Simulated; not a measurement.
**Au (Fm-3m): cell relaxations under several functionals**

Aim: cell relaxations under several functionals, for Au (Fm-3m), run from a script.

The COD entry's cell or inner coordinates are ideal or old and differ from later refinements, so a difference from it is no clean test against experiment.

All numbers are computed with an electronic-structure code through its Python package. The levels of theory stand in the script.

### 1 The structure

The structure is cubic, space group Fm-3m (No. 225). Conventional cell: a = 4.070 Å, b = 4.070 Å, c = 4.070 Å, α = 90.00°, β = 90.00°, γ = 90.00°. Au (site symmetry m-3m) is surrounded by 12 Au at 2.88 Å.

Input file au.extxyz:

```xyz
1
Lattice="0.0 2.035 2.035 2.035 0.0 2.035 2.035 2.035 0.0" Properties=species:S:1:pos:R:3 pbc="T T T"
Au    0.00000000    0.00000000    0.00000000
```

### 2 The script

File au.py:

```python
import argparse
import logging
import sys
import warnings

import dft
import numpy as np

logging.basicConfig(stream=sys.stdout, format="[%(levelname)s] %(message)s")
log = logging.getLogger("run")
log.setLevel(logging.INFO)

parser = argparse.ArgumentParser(description="How the lattice of Au depends on the functional.")
parser.add_argument("--occupations", required=True, help="how the bands are filled")
parser.add_argument("--force-tol", type=float, required=True, help="force threshold (eV/A)")
args = parser.parse_args()

def edges_and_angles(cell):
    cell = np.asarray(cell)
    a, b, c = np.linalg.norm(cell, axis=1)
    cosines = cell[1] @ cell[2] / (b * c), cell[0] @ cell[2] / (a * c), cell[0] @ cell[1] / (a * b)
    return (a, b, c, *np.degrees(np.arccos(cosines)))


def main() -> None:
    warnings.simplefilter("ignore", dft.DeckWarning)

    au = dft.Crystal.from_extxyz("au.extxyz")

    setup = (
        au.calculation()
        .basis(18 * dft.Ha, xc_grid=1)
        .kpoints(7, center="monkhorst-pack")
        .occupations(args.occupations)
        .mixing("broyden", preconditioner="kerker_dos")
        .relax(cell=True, force_tolerance=args.force_tol)
    )

    levels = [("pbe", "none"), ("r2scan", "d4"), ("r2scan", "none")]
    log.info("level            a       b       c    alpha   beta  gamma  V/atom  steps")
    for name, dispersion in levels:
        seen = []
        run = setup.functional(name, dispersion=dispersion).session().plan()
        out = run.execute(on_event=lambda e: seen.append(e) if e["event"] == "relax_step" else None)
        cell = out.lattice.cell_ang
        label = name if dispersion == "none" else f"{name}+{dispersion}"
        print("{:13s} {:7.4f} {:7.4f} {:7.4f} {:6.2f} {:6.2f} {:6.2f}".format(label, *edges_and_angles(cell)), f"{abs(np.linalg.det(cell)) / len(out.lattice.sites):7.3f} {len(seen):5d}")


if __name__ == "__main__":
    main()
```

### 3 The run

On the command line:

```sh
python au.py --occupations fermi_dirac --force-tol 0.01
```

**Question.** Rank the levels of theory by the volume of the relaxed cell.

As calculated:

| quantity | value |
| --- | --- |
| runs compared | 3 |
| Au (run 1): relaxed volume, space group | 17.93 Å³/atom, Fm-3m |
| Au (run 2): relaxed volume, space group | 17.30 Å³/atom, Fm-3m |
| Au (run 3): relaxed volume, space group | 17.50 Å³/atom, Fm-3m |

Runs 2, 3: each has a cutoff under the recommended one, so what rests on them isn't a property of the system. From smallest to largest: r2SCAN+D4 (17.30 Å³ an atom, +2.7 % against the start), r2SCAN (17.50 Å³ an atom, +3.8 % against the start) and PBE (17.93 Å³ an atom, +6.4 % against the start). The spread is 3.6 % in volume. In run 1, over 2 moves the cell grew by 6.4 % in volume, and the space group stayed Fm-3m. Notes:
- The cutoff lies under the one recommended for these potentials in some of the runs.
- For a metal this k-point mesh is coarse: on a finer one energies can move by several to tens of meV an atom and pressures by half a GPa or more, differences at one mesh by less.
- Edges and angles that the script prints are those of the cell as typed, here a primitive one.
- Of the deposited cell: the entry's cell lengths or inner coordinates differ somewhat from later room-temperature determinations.
- xc_grid=1 is under the default for a meta-GGA and makes forces and stresses depend on the grid.
- Spin-orbit coupling, which matters for elements this heavy, is left out. A measured lattice constant a of Au is 4.078 Å (298 K; quoted in “Mechanisms for carbon adsorption on Au(110)-(2*1): A work function analysis”, 2018, arxiv:1805.06931); the calculated 4.155 Å misses it by +1.9 %. That is the cell relaxed with PBE with none. The calculation is for a static lattice.

**Sources of the measured values.**

From “Mechanisms for carbon adsorption on Au(110)-(2*1): A work function analysis”, 2018, arxiv:1805.06931, for a bulk crystal of Au at 298 K: lattice constant a 4.078 Å.

Time and hardware: 4 timed runs behind this took 2.2 to 11 s of wall time each, on one thread of Arm Neoverse V1. The hosts were shared, and the program was a development build.
